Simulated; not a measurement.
# YS: other elements on the same sites

Method: DFT PBE, scalar-relativistic, plane waves, PAW.

## (1) The starting structure

It takes space group Fm-3m (No. 225, cubic). Conventional cell: a = 5.530 Å, b = 5.530 Å, c = 5.530 Å, α = 90.00°, β = 90.00°, γ = 90.00°. Y (site symmetry m-3m) has 6 S at 2.76 Å as nearest neighbours. Around S (site symmetry m-3m) lie 6 Y at 2.76 Å.

Coordinates:

```cif
data_structure
_symmetry_space_group_name_H-M 'Fm-3m'
_symmetry_Int_Tables_number 225
_cell_length_a 5.5297
_cell_length_b 5.5297
_cell_length_c 5.5297
_cell_angle_alpha 90.000
_cell_angle_beta 90.000
_cell_angle_gamma 90.000
_cell_volume 169.09
loop_
_atom_site_label
_atom_site_type_symbol
_atom_site_symmetry_multiplicity
_atom_site_Wyckoff_symbol
_atom_site_fract_x
_atom_site_fract_y
_atom_site_fract_z
_atom_site_occupancy
Y1 Y 4 b 0.50000 0.00000 0.00000 1
S1 S 4 a 0.00000 0.00000 0.00000 1
```

It is the result of an earlier relaxation at this level (volume 21.14 Å³/atom; gap on the mesh: none (metal)).

## (2) Y → Zr: the starting cell

ZrS starts from the relaxed positions of YS, with all lengths scaled by 0.965 from the atoms' radii.

## (3) A first look on a coarse mesh (ZrS)

File input.yaml:

```yaml
crystal:
  lattice:
    - [0.0, 2.6682669599, 2.6682669599]
    - [2.6682669599, 0.0, 2.6682669599]
    - [2.6682669599, 2.6682669599, 0.0]
  atoms:
    - { symbol: Zr, position: [0.5, 0.5, 0.5] }
    - { symbol: S, position: [0.0, 0.0, 0.0] }
basis:
  ecutwfc: 420
kpoints:
  mp_grid: { grid: [6, 6, 6] }
hamiltonian:
  xc: pbe
scf:
  occupations: { method: gaussian, width: 0.1 }
output:
  forces: true
  stress: true
  eigenvalues: true
```

On the command line:

```
> dft run input.yaml --threads 1 --pin off --max-ram 1331MiB --backend cpu --events-out ev --progress --plain --runs-dir out
```

What time and memory should one allow on 1 thread of an Arm CPU, shared host?

About 1.1 s, with a peak of 0.28 GiB.
